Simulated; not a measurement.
# Be3Ru: energies, forces and stress near the listed structure

Aim: see how energy, forces, stress and gap of Be3Ru answer to further strains and shifts, swapped elements, distortions that keep the symmetry. Nothing is relaxed unless a step says so.

Computed with an electronic-structure code (DFT PBEsol, scalar-relativistic, plane waves, PAW, unless a step's input says otherwise).

## (1) The starting structure

Symmetry: I4/mmm, No. 139, tetragonal system. Conventional cell: a = 3.165 Å, b = 3.165 Å, c = 7.497 Å, α = 90.00°, β = 90.00°, γ = 90.00°. Be (site symmetry -4m2) has 8 Be at 2.24 to 2.45 Å and 4 Ru at 2.45 Å as nearest neighbours. Be (site symmetry 4/mmm) has 4 Ru at 2.24 Å and 8 Be at 2.45 Å as nearest neighbours. Ru (site symmetry 4/mmm) is surrounded by 12 Be at 2.24 to 2.45 Å.

Coordinates:

```
CELL_PARAMETERS angstrom
-1.58255 1.58255 3.74865
1.58255 -1.58255 3.74865
1.58255 1.58255 -3.74865
ATOMIC_POSITIONS crystal
Be 0.75000 0.25000 0.50000
Be 0.25000 0.75000 0.50000
Be 0.50000 0.50000 0.00000
Ru 0.00000 0.00000 0.00000
```

The structure comes from the Materials Project (structure only).

## (2) A change within a subgroup

Against the listed cell: strain xx, yy, zz, yz, xz, xy = +9.1, -2.9, +3.2, +0.0, +1.0, +0.0 %; atoms moved by 0.10 Å root mean square, at most 0.14 Å.

File input.yaml:

```yaml
crystal:
  lattice:
    - [-1.6903531394, 1.5371508171, 3.8515809333]
    - [1.7630019008, -1.5371508171, 3.8822508356]
    - [1.6903531394, 1.5371508171, -3.8515809333]
  atoms:
    - { symbol: Be, position: [0.7648358679, 0.2933707833, 0.5285349155] }
    - { symbol: Be, position: [0.2409829561, 0.753882691, 0.5128997349] }
    - { symbol: Be, position: [0.5018990904, 0.473828036, -0.0280710544] }
    - { symbol: Ru, position: [-0.0077179144, -0.0210815103, -0.013363596] }
basis:
  ecutwfc: 420
kpoints:
  mp_grid: { grid: [16, 16, 16] }
hamiltonian:
  xc: pbesol
scf:
  occupations: { method: gaussian, width: 0.1 }
output:
  forces: true
  stress: true
  eigenvalues: true
```

Run with:

```
> dft run input.yaml --threads 1 --pin off --max-ram 1331MiB --backend cpu --events-out ev --progress --plain --runs-dir out
```

What it wrote, cut to the lines that bear on the results:

```text
Warning: RAYON_NUM_THREADS=1 ignored (pool sized by the plan → 1); use --threads N
[...]
Pseudopotentials: kind: paw
Pseudopotential: Be, paw, valence charge 2, recommended cutoff 420 eV (normal), Be.paw
Pseudopotential: Ru, paw, valence charge 16, recommended cutoff 420 eV (normal), Ru.paw
Functional definition: PBEsol
[...]
Crystal: 4 atoms, lattice volume = 41.050 Å³
Basis set: ecut = 420 eV, 807 PW (Γ), exchange–correlation on 60×64×60 points (8 copies of the dense FFT grid, shifted against one another)
Bands: 15, of which v1, the nominal top of the filled ones, is band 11 counted from 1 (10 counted from 0)
Symmetry: 2 space group operations
Space group: Cm (ITA 8), of the structure as read, at distance tolerance 3.4e-5 Å
k-points: 1098 of 4096 (time reversal used)
[...]
SCF iter   1: F=—  HF=-6088.426676 eV  |F-HF|=—  |Δ(HF+E_count)|=         —  Δρ=1.11e-2  dr2=5.62e-2  ethr=1.77e-3  ⟨swp⟩=5.2  Hψ=89452  notcnv=0
[...]
SCF iter   6: F=-6088.415019 eV  HF=-6088.415019 eV  |F-HF|=2.98e-9  |Δ(HF+E_count)|=   8.62e-8  Δρ=6.24e-6  dr2=1.21e-8  ethr=4.55e-10  ⟨swp⟩=5.1  Hψ=74054  notcnv=0
[...]
SCF converged after 6 iterations
Free energy (F): -6088.415019 eV
[...]
E sigma→0 (E₀):  -6088.411366 eV
Entropy (-TS):   -0.007305 eV (-1.826 meV/atom)
Fermi energy:    11.413745 eV
[...]
--- Forces (eV/Å), atoms counted from 1 ---
  atom   1  Be    -0.56721112    -0.00000000    -0.80587707
  atom   2  Be     0.03139876     0.00000000     0.29651032
  atom   3  Be     0.42149283     0.00000000     0.01762728
  atom   4  Ru     0.11432785     0.00000000     0.49172327
[...]
--- Stress (GPa, compression-positive) ---
      -16.025677       0.000000      -1.010158
        0.000000     -10.036072      -0.000000
       -1.010157      -0.000000     -17.334920
  P = ⅓ Tr σ = -14.4656 GPa (-144.656 kbar)
--- Band table (eV; the first three rows and the last of 1098) ---
  k-point 0: bands = ["-60.5993", "-30.7714", "-30.5899", "-30.4842", "2.4659", "7.8611", "8.1724", "8.8128", "9.6717", "10.1044", "10.7590", "14.8462", "15.8734", "16.7419", "17.4627"]
[...]
```

Wall time 2.1 min (1 thread of an x86-64 CPU, shared host); peak memory 1 GiB.

## (3) A distortion that keeps the symmetry

The change: strain xx, yy, zz, yz, xz, xy = -4.3, -4.3, -1.3, +0.0, +0.0, +0.0 %.

File input.yaml:

```yaml
crystal:
  lattice:
    - [-1.514298733, 1.514298733, 3.6994263767]
    - [1.514298733, -1.514298733, 3.6994263767]
    - [1.514298733, 1.514298733, -3.6994263767]
  atoms:
    - { symbol: Be, position: [0.75, 0.25, 0.5] }
    - { symbol: Be, position: [0.25, 0.75, 0.5] }
    - { symbol: Be, position: [0.5, 0.5, 0.0] }
    - { symbol: Ru, position: [0.0, 0.0, 0.0] }
basis:
  ecutwfc: 420
kpoints:
  mp_grid: { grid: [18, 18, 18] }
hamiltonian:
  xc: pbesol
scf:
  occupations: { method: gaussian, width: 0.1 }
output:
  forces: true
  stress: true
  eigenvalues: true
```

Run with:

```
> dft run input.yaml --threads 1 --pin off --max-ram 1331MiB --backend cpu --events-out ev --progress --plain --runs-dir out
```

What it wrote, cut to the lines that bear on the results:

```text
Warning: RAYON_NUM_THREADS=1 ignored (pool sized by the plan → 1); use --threads N
[...]
Pseudopotentials: kind: paw
Pseudopotential: Be, paw, valence charge 2, recommended cutoff 420 eV (normal), Be.paw
Pseudopotential: Ru, paw, valence charge 16, recommended cutoff 420 eV (normal), Ru.paw
Functional definition: PBEsol
[...]
Crystal: 4 atoms, lattice volume = 33.933 Å³
Basis set: ecut = 420 eV, 649 PW (Γ), exchange–correlation on 60×60×60 points (8 copies of the dense FFT grid, shifted against one another)
Bands: 15, of which v1, the nominal top of the filled ones, is band 11 counted from 1 (10 counted from 0)
Symmetry: 16 space group operations
Space group: I4/mmm (ITA 139), of the structure as read, at distance tolerance 3.2e-5 Å
k-points: 480 of 5832
[...]
SCF iter   1: F=—  HF=-6088.649378 eV  |F-HF|=—  |Δ(HF+E_count)|=         —  Δρ=1.78e-2  dr2=1.35e-1  ethr=1.77e-3  ⟨swp⟩=5.0  Hψ=40097  notcnv=0
[...]
SCF converged after 6 iterations
Free energy (F): -6088.616375 eV
[...]
E sigma→0 (E₀):  -6088.615958 eV
Entropy (-TS):   -0.000834 eV (-0.209 meV/atom)
Fermi energy:    14.644128 eV
[...]
--- Forces (eV/Å), atoms counted from 1 ---
  atom   1  Be    -0.00000000     0.00000000     0.00000000
  atom   2  Be    -0.00000000     0.00000000     0.00000000
  atom   3  Be     0.00000000     0.00000000    -0.00000000
  atom   4  Ru     0.00000000     0.00000000    -0.00000000
[...]
--- Stress (GPa, compression-positive) ---
       24.995746       0.000000       0.000000
        0.000000      24.995746       0.000000
        0.000000      -0.000000      10.425774
  P = ⅓ Tr σ = 20.1391 GPa (201.391 kbar)
--- Band table (eV; the first three rows and the last of 480) ---
  k-point 0: bands = ["-57.9612", "-28.0856", "-28.0856", "-27.8356", "4.5151", "9.8633", "10.2303", "11.9427", "11.9499", "11.9499", "13.4200", "19.4254", "19.4254", "20.4421", "20.4421"]
[...]
```

It took 36 s on 1 thread of an x86-64 CPU, shared host; peak memory 0.53 GiB.

## (4) One element swapped, cell strained: Ru → Rh, first probe

Against the listed cell: Rh takes all sites of Ru, and lengths are scaled by 0.994 as a first guess of the size; strain xx, yy, zz, yz, xz, xy = -3.2, -3.2, -0.2, +0.0, +0.0, +0.0 %.

File input.yaml:

```yaml
crystal:
  lattice:
    - [-1.5229847537, 1.5229847537, 3.7193793316]
    - [1.5229847537, -1.5229847537, 3.7193793316]
    - [1.5229847537, 1.5229847537, -3.7193793316]
  atoms:
    - { symbol: Be, position: [0.75, 0.25, 0.5] }
    - { symbol: Be, position: [0.25, 0.75, 0.5] }
    - { symbol: Be, position: [0.5, 0.5, 0.0] }
    - { symbol: Rh, position: [0.0, 0.0, 0.0] }
basis:
  ecutwfc: 420
kpoints:
  mp_grid: { grid: [8, 8, 8] }
hamiltonian:
  xc: pbesol
scf:
  occupations: { method: gaussian, width: 0.1 }
output:
  forces: true
  stress: true
  eigenvalues: true
```

Run with:

```
> dft run input.yaml --threads 1 --pin off --max-ram 1331MiB --backend cpu --events-out ev --progress --plain --runs-dir out
```

What it wrote, cut to the lines that bear on the results:

```text
Warning: RAYON_NUM_THREADS=1 ignored (pool sized by the plan → 1); use --threads N
[...]
Pseudopotentials: kind: paw
Pseudopotential: Be, paw, valence charge 2, recommended cutoff 420 eV (normal), Be.paw
Pseudopotential: Rh, paw, valence charge 17, recommended cutoff 420 eV (normal), Rh.paw
Functional definition: PBEsol
[...]
Crystal: 4 atoms, lattice volume = 34.508 Å³
Basis set: ecut = 420 eV, 649 PW (Γ), exchange–correlation on 60×60×60 points (8 copies of the dense FFT grid, shifted against one another)
Bands: 16, of which v1, the nominal top of the filled ones, is band 12 counted from 1 (11 counted from 0)
Symmetry: 16 space group operations
Space group: I4/mmm (ITA 139), of the structure as read, at distance tolerance 3.3e-5 Å
k-points: 59 of 512
[...]
SCF iter   1: F=—  HF=-6611.249127 eV  |F-HF|=—  |Δ(HF+E_count)|=         —  Δρ=9.94e-3  dr2=9.65e-3  ethr=1.77e-3  ⟨swp⟩=5.1  Hψ=4859  notcnv=0
[...]
SCF iter   6: F=-6611.246065 eV  HF=-6611.246065 eV  |F-HF|=6.05e-9  |Δ(HF+E_count)|=   1.29e-7  Δρ=9.87e-6  dr2=2.02e-8  ethr=4.35e-10  ⟨swp⟩=5.7  Hψ=3920  notcnv=0
[...]
SCF converged after 6 iterations
Free energy (F): -6611.246065 eV
[...]
E sigma→0 (E₀):  -6611.243000 eV
Entropy (-TS):   -0.006129 eV (-1.532 meV/atom)
Fermi energy:    14.587294 eV
[...]
--- Forces (eV/Å), atoms counted from 1 ---
  atom   1  Be    -0.00000000     0.00000000     0.00000000
  atom   2  Be     0.00000000     0.00000000     0.00000000
  atom   3  Be     0.00000000    -0.00000000     0.00000000
  atom   4  Rh     0.00000000     0.00000000     0.00000000
[...]
--- Stress (GPa, compression-positive) ---
       28.136384       0.000000       0.000000
        0.000000      28.136384      -0.000000
        0.000000       0.000000       0.357720
  P = ⅓ Tr σ = 18.8768 GPa (188.768 kbar)
--- Band table (eV; the first three rows and the last of 59) ---
  k-point 0: bands = ["-64.3617", "-32.3159", "-32.3159", "-32.2955", "3.9969", "9.3455", "9.5002", "10.9996", "10.9996", "11.3881", "12.2325", "18.8931", "18.8931", "19.2936", "19.2936", "20.5344"]
[...]
```

It took 4.5 s on 1 thread of an x86-64 CPU, shared host; peak memory 0.35 GiB.

## (5) One element swapped, cell strained: Ru → Rh

input.yaml: that of step 4 with these lines changed.

```diff
@@ -13,3 +13,3 @@
 kpoints:
-  mp_grid: { grid: [8, 8, 8] }
+  mp_grid: { grid: [20, 20, 20] }
 hamiltonian:
```

Run with:

```
> dft run input.yaml --threads 1 --pin off --max-ram 1331MiB --backend cpu --events-out ev --progress --plain --runs-dir out
```

What it wrote, cut to the lines that bear on the results:

```text
Warning: RAYON_NUM_THREADS=1 ignored (pool sized by the plan → 1); use --threads N
[...]
Pseudopotentials: kind: paw
Pseudopotential: Be, paw, valence charge 2, recommended cutoff 420 eV (normal), Be.paw
Pseudopotential: Rh, paw, valence charge 17, recommended cutoff 420 eV (normal), Rh.paw
Functional definition: PBEsol
[...]
Crystal: 4 atoms, lattice volume = 34.508 Å³
Basis set: ecut = 420 eV, 649 PW (Γ), exchange–correlation on 60×60×60 points (8 copies of the dense FFT grid, shifted against one another)
Bands: 16, of which v1, the nominal top of the filled ones, is band 12 counted from 1 (11 counted from 0)
Symmetry: 16 space group operations
Space group: I4/mmm (ITA 139), of the structure as read, at distance tolerance 3.3e-5 Å
k-points: 641 of 8000
[...]
SCF iter   1: F=—  HF=-6611.238361 eV  |F-HF|=—  |Δ(HF+E_count)|=         —  Δρ=9.74e-3  dr2=9.90e-3  ethr=1.77e-3  ⟨swp⟩=5.1  Hψ=52813  notcnv=0
[...]
SCF iter   6: F=-6611.235323 eV  HF=-6611.235323 eV  |F-HF|=7.18e-9  |Δ(HF+E_count)|=   8.32e-8  Δρ=7.65e-6  dr2=1.51e-8  ethr=4.35e-10  ⟨swp⟩=5.7  Hψ=42208  notcnv=0
[...]
SCF converged after 6 iterations
Free energy (F): -6611.235323 eV
[...]
E sigma→0 (E₀):  -6611.232537 eV
Entropy (-TS):   -0.005572 eV (-1.393 meV/atom)
Fermi energy:    14.519399 eV
[...]
--- Forces (eV/Å), atoms counted from 1 ---
  atom   1  Be     0.00000000    -0.00000000     0.00000000
  atom   2  Be     0.00000000    -0.00000000     0.00000000
  atom   3  Be     0.00000000    -0.00000000     0.00000000
  atom   4  Rh     0.00000000     0.00000000     0.00000000
[...]
--- Stress (GPa, compression-positive) ---
       27.985247      -0.000000      -0.000000
       -0.000000      27.985247      -0.000000
        0.000000      -0.000000       0.588531
  P = ⅓ Tr σ = 18.8530 GPa (188.530 kbar)
--- Band table (eV; the first three rows and the last of 641) ---
  k-point 0: bands = ["-64.3709", "-32.3263", "-32.3263", "-32.3011", "3.9971", "9.3382", "9.4970", "10.9955", "10.9955", "11.3894", "12.2247", "18.8945", "18.8945", "19.2920", "19.2920", "20.5323"]
[...]
```

Wall time 38 s (1 thread of an x86-64 CPU, shared host); peak memory 0.59 GiB.

## (6) Results

| step | case | energy (meV/atom) | pressure (GPa) | largest force (eV/Å) | gap on the mesh (eV) |
| --- | --- | --- | --- | --- | --- |
| 2 | a change within a subgroup | +0.0 | -14.5 | 0.99 | 0.00 |
| 3 | a distortion that keeps the symmetry | -51.1* | 20.1 | 0.00 | 0.00 |
| 5 | one element swapped, cell strained: Ru → Rh | n/a | 18.9 | 0.00 | 0.00 |

Energies are counted from step 2, with the smearing taken to zero; a star marks another k mesh, which can shift energies by itself, so starred rows don't rank against the others. Other atoms or functionals have another zero of energy (n/a). A gap of 0.00 means none on the mesh at this level.

What this shows: Among the distorted cells of the listed formula and level the largest force, 0.99 eV/Å, acts on Be1 in step 2. The distorted cells of the listed formula and level show no gap on the mesh.
